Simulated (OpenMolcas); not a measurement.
# Pd⁵⁺ among point charges: CASSCF and CASPT2 levels and susceptibility, part 2 of 2

How does a field of 3 point charges split the states of Pd⁵⁺, and what χT follows?

OpenMolcas 26.06; ANO-RCC-VTZP, DKH2, active space 5 electrons in 5 orbitals (4d), orbitals: per spin and parity. Surroundings: 3 point charges of -2 e arranged as a planar triangle (D3h), 1.94 Å from the ion. Earlier steps stand in the parts before.

### 7 CASPT2: IPEA 0.25, imaginary shift 0.1 (closed shells correlated: 4s 4p)

a.inp

```
>>> COPY JOB001 $Project.JobIph
&CASPT2
Multistate=1 1
Frozen=14
IPEA=0.25
Imaginary=0.1
MaxIter=60
WThr=0.0 0.3 0.05
PrWF=0.5
NoMix
>>> COPY JOB002 $Project.JobIph
&CASPT2
Multistate=24 1 2 3 4 5 6 7 8 9 10 11 12 13 14 15 16 17 18 19 20 21 22
23 24
NoMult
Frozen=14
IPEA=0.25
Imaginary=0.1
MaxIter=60
WThr=0.0 0.3 0.05
PrWF=0.5
NoMix
>>> COPY JOB003 $Project.JobIph
&CASPT2
Multistate=75 1 2 3 4 5 6 7 8 9 10 11 12 13 14 15 16 17 18 19 20 21 22
23 24 25 26 27 28 29 30 31 32 33 34 35 36 37 38 39 40 41 42 43 44 45 46
47 48 49 50 51 52 53 54 55 56 57 58 59 60 61 62 63 64 65 66 67 68 69 70
71 72 73 74 75
NoMult
Frozen=14
IPEA=0.25
Imaginary=0.1
MaxIter=60
WThr=0.0 0.3 0.05
PrWF=0.5
NoMix
```

The program printed:

```text
Orbital specifications:
      -----------------------

      Symmetry species                           1
                                                 a
      Frozen orbitals                           14
      Inactive orbitals                          4
      Active orbitals                            5
      Secondary orbitals                        45
      Deleted orbitals                           0
      Number of basis functions                 68
Type of calculation                        SS-CASPT2
      Fock operator                              state-specific
      IPEA shift                                 0.25
      Real shift                                 0.00
      Imaginary shift                            0.10
      The input orbitals will be transformed to quasi-canonical
Reference energy:       -5044.1324911872
      E2 (Non-variational):      -0.3564738369
      Shift correction:          -0.0000824072
      E2 (Variational):          -0.3565562441
      Total energy:           -5044.4890474313
      Residual norm:              0.0000001214
      Reference weight:           0.95153
      Contributions to the CASPT2 correlation energy
      Active & Virtual Only:         -0.0660180817
      One Inactive Excited:          -0.1880410361
      Two Inactive Excited:          -0.1024147191
::    CASPT2 Root  1     Total energy:  -5044.48904743
Orbital specifications:
      -----------------------

      Symmetry species                           1
                                                 a
      Frozen orbitals                           14
      Inactive orbitals                          4
      Active orbitals                            5
      Secondary orbitals                        45
      Deleted orbitals                           0
      Number of basis functions                 68
Type of calculation                        SS-CASPT2
      Fock operator                              state-specific
      IPEA shift                                 0.25
      Real shift                                 0.00
      Imaginary shift                            0.10
      The input orbitals will be transformed to quasi-canonical
Reference energy:       -5043.9991459488
      E2 (Non-variational):      -0.3724777378
      Shift correction:          -0.0000898661
      E2 (Variational):          -0.3725676039
      Total energy:           -5044.3717135527
      Residual norm:              0.0000000460
      Reference weight:           0.94869
      Contributions to the CASPT2 correlation energy
      Active & Virtual Only:         -0.0744209626
      One Inactive Excited:          -0.1952565817
      Two Inactive Excited:          -0.1028001935
Reference energy:       -5043.9991127645
      E2 (Non-variational):      -0.3724740070
      Shift correction:          -0.0000897340
      E2 (Variational):          -0.3725637411
      Total energy:           -5044.3716765055
      Residual norm:              0.0000000461
      Reference weight:           0.94870
      Contributions to the CASPT2 correlation energy
      Active & Virtual Only:         -0.0744118739
      One Inactive Excited:          -0.1952619392
      Two Inactive Excited:          -0.1028001939
::    CASPT2 Root  1     Total energy:  -5044.37171355
::    CASPT2 Root  2     Total energy:  -5044.37167651
::    CASPT2 Root  3     Total energy:  -5044.36894739
::    CASPT2 Root  4     Total energy:  -5044.36903857
::    CASPT2 Root  5     Total energy:  -5044.36400722
::    CASPT2 Root  6     Total energy:  -5044.36400722
::    CASPT2 Root  7     Total energy:  -5044.35618776
::    CASPT2 Root  8     Total energy:  -5044.35629501
::    CASPT2 Root  9     Total energy:  -5044.35511241
::    CASPT2 Root 10     Total energy:  -5044.35246588
::    CASPT2 Root 11     Total energy:  -5044.35246581
::    CASPT2 Root 12     Total energy:  -5044.34047758
::    CASPT2 Root 13     Total energy:  -5044.34032173
::    CASPT2 Root 14     Total energy:  -5044.33454038
::    CASPT2 Root 15     Total energy:  -5044.32986600
::    CASPT2 Root 16     Total energy:  -5044.31192033
::    CASPT2 Root 17     Total energy:  -5044.31192029
::    CASPT2 Root 18     Total energy:  -5044.27063255
::    CASPT2 Root 19     Total energy:  -5044.25263099
::    CASPT2 Root 20     Total energy:  -5044.25263101
::    CASPT2 Root 21     Total energy:  -5044.25007183
::    CASPT2 Root 22     Total energy:  -5044.25008264
::    CASPT2 Root 23     Total energy:  -5044.23800222
::    CASPT2 Root 24     Total energy:  -5044.23803703
Orbital specifications:
      -----------------------

      Symmetry species                           1
                                                 a
      Frozen orbitals                           14
      Inactive orbitals                          4
      Active orbitals                            5
      Secondary orbitals                        45
      Deleted orbitals                           0
      Number of basis functions                 68
Type of calculation                        SS-CASPT2
      Fock operator                              state-specific
      IPEA shift                                 0.25
      Real shift                                 0.00
      Imaginary shift                            0.10
      The input orbitals will be transformed to quasi-canonical
Reference energy:       -5043.9280974494
      E2 (Non-variational):      -0.3760081320
      Shift correction:          -0.0000909068
      E2 (Variational):          -0.3760990388
      Total energy:           -5044.3041964881
      Residual norm:              0.0000000277
      Reference weight:           0.94815
      Contributions to the CASPT2 correlation energy
      Active & Virtual Only:         -0.0719355028
      One Inactive Excited:          -0.2067412577
      Two Inactive Excited:          -0.0973313715
Reference energy:       -5043.9279942544
      E2 (Non-variational):      -0.3737535953
      Shift correction:          -0.0000890041
      E2 (Variational):          -0.3738425994
      Total energy:           -5044.3018368538
      Residual norm:              0.0000009256
      Reference weight:           0.94872
      Contributions to the CASPT2 correlation energy
      Active & Virtual Only:         -0.0713562025
      One Inactive Excited:          -0.2045975709
      Two Inactive Excited:          -0.0977998219
::    CASPT2 Root  1     Total energy:  -5044.30419649
::    CASPT2 Root  2     Total energy:  -5044.30183685
::    CASPT2 Root  3     Total energy:  -5044.30201983
::    CASPT2 Root  4     Total energy:  -5044.30265093
::    CASPT2 Root  5     Total energy:  -5044.30264028
::    CASPT2 Root  6     Total energy:  -5044.30370267
::    CASPT2 Root  7     Total energy:  -5044.30370174
::    CASPT2 Root  8     Total energy:  -5044.30111816
::    CASPT2 Root  9     Total energy:  -5044.30111746
::    CASPT2 Root 10     Total energy:  -5044.29456624
::    CASPT2 Root 11     Total energy:  -5044.29456628
::    CASPT2 Root 12     Total energy:  -5044.29526213
::    CASPT2 Root 13     Total energy:  -5044.29526224
::    CASPT2 Root 14     Total energy:  -5044.29002983
::    CASPT2 Root 15     Total energy:  -5044.29001509
::    CASPT2 Root 16     Total energy:  -5044.28696186
::    CASPT2 Root 17     Total energy:  -5044.28696172
::    CASPT2 Root 18     Total energy:  -5044.28572365
::    CASPT2 Root 19     Total energy:  -5044.28572095
::    CASPT2 Root 20     Total energy:  -5044.28293025
::    CASPT2 Root 21     Total energy:  -5044.28196633
::    CASPT2 Root 22     Total energy:  -5044.28194641
::    CASPT2 Root 23     Total energy:  -5044.28274000
::    CASPT2 Root 24     Total energy:  -5044.27634734
::    CASPT2 Root 25     Total energy:  -5044.27635309
::    CASPT2 Root 26     Total energy:  -5044.27982318
::    CASPT2 Root 27     Total energy:  -5044.27982324
::    CASPT2 Root 28     Total energy:  -5044.26970364
::    CASPT2 Root 29     Total energy:  -5044.26970667
::    CASPT2 Root 30     Total energy:  -5044.27095521
```

This run: 19 s of run time, 1 thread of Intel Xeon 6975P-C (Granite Rapids), shared host.

SS-CASPT2: lowest energy less the reference's lowest, -0.3566 hartree; reference weights 0.940 to 0.952.

Spin-free states, with their symmetry labels:

```csv
state,degeneracy,E (cm-1),free-ion L (%)
6A1,1,0,S (100)
4A1,1,25752,G (88)
4A2,1,25760,G (88)
4E,2,26349,G (79)
4E,2,27443,G (50)
4E,2,29148,G (100)
4A1,1,29395,G (100)
4E,2,29976,G (48)
4E,2,32624,D (77)
4A2,1,33910,P (100)
4A1,1,34936,D (100)
4E,2,38875,P (50)
2A1,1,40570,I (90)
2E,2,40679,I (91)
2A1,1,40909,I (82)
2A2,1,40912,I (82)
2E,2,41068,I (86)
2E,2,41246,I (81)
doublet,2,42531,I (100)
2E,2,42684,I (98)
2A1,1,43679,F (72)
2A2,1,43683,F (72)
2E,2,44353,F (47)
2E,2,44625,D (62)
```

With spin-orbit coupling:

```tsv
E (cm-1)	Degeneracy	Label	2S+1	g
0	2	E1/2	6	1.99 5.98 5.98
10	2	E3/2	6	0.00 0.00 5.98
30	2	E1/2	6	0.00 0.00 9.98
24380	2	E1/2	4	1.11 1.96 1.96
24460	2	E3/2	4	0.00 0.00 0.63
25120	2	E1/2	4	0.06 0.06 4.34
25170	2	E1/2	4	1.95 1.95 3.41
25730	2	E1/2	4	0.07 0.07 8.08
25890	2	E3/2	4	0.00 0.00 1.78
26450	2	E3/2	4	0.00 0.00 11.86
26900	2	E1/2	4	0.00 0.00 5.77
27110	2	E1/2	4	0.15 1.05 1.05
27690	2	E1/2	4	0.00 0.00 9.84
27900	2	E3/2	4	0.00 0.00 3.84
28660	2	E1/2	4	0.01 0.01 4.89
28880	2	E1/2	4	0.01 0.01 5.21
29030	2	E1/2	4	0.53 1.02 1.02
29230	2	E1/2	4	0.96 0.96 3.08
29260	2	E1/2	4	0.00 0.00 13.95
29300	2	E1/2	4	0.00 0.00 6.12
29370	2	E3/2	4	0.00 0.00 4.46
29450	2	E1/2	4	2.06 6.39 6.39
29550	2	E3/2	4	0.00 0.00 10.08
29560	2	E3/2	4	0.00 0.00 5.18
```

Powder χT (cm³ K/mol): 2.90 at 2 K, 3.54 at 5 K, 3.97 at 10 K, 4.21 at 20 K, 4.33 at 50 K, 4.35 at 100 K, 4.35 at 150 K, 4.35 at 200 K, 4.35 at 250 K, 4.35 at 300 K.

### 8 The methods side by side

A. CASSCF
B. SS-CASPT2, IPEA 0.25, imaginary shift 0.1 (closed shells correlated: 4s 4p)

```csv
method,ground state,first gap with spin-orbit (cm-1),χT at 300 K
A,6A1,7.7,4.36
B,6A1,10.2,4.35
```

### 9 What came out

This closing draws on all 2 parts.

| quantity | value |
| --- | --- |
| method | SS-CASPT2, IPEA 0.25, imaginary shift 0.1 (closed shells correlated: 4s 4p) |
| spin-free ground state | 6A1, 1-fold in its orbital part |
| lowest level | 2-fold E1/2, g = 1.99, 5.98, 5.98 |
| next level | 10.2 cm⁻¹ |
| χT at 300 K | 4.35 cm³ K/mol |
| effective moment at 300 K | 5.90 μB |

Cost by method:

```
                                              method  time of its own steps  time with the reference
                                           A. CASSCF                   20 s                     20 s
B. SS-CASPT2, IPEA 0.25, imaginary shift 0.1, +4s 4p                   19 s                     39 s
```

Times are of one thread on a shared host.

What this shows: The spin-free ground state (6A1) comes to 100 % from free-ion S terms and keeps the highest spin of the shell. χT at 300 K is 4.35, against 4.39 cm³ K/mol for the spin alone, as a half-filled shell (L = 0) has no orbital moment. An active space of the d shell alone favours high spin; real ions in strong fields can be low spin. CASPT2 does not keep the components of a term degenerate, and the means are used. The field of point charges can differ much from that of real complexes. With metal d orbitals alone active, the gaps between spin states are rough; where two lie within a few thousand cm-1, their order is open. Point charges carry no covalency, so the field is a model and not that of real ligands.
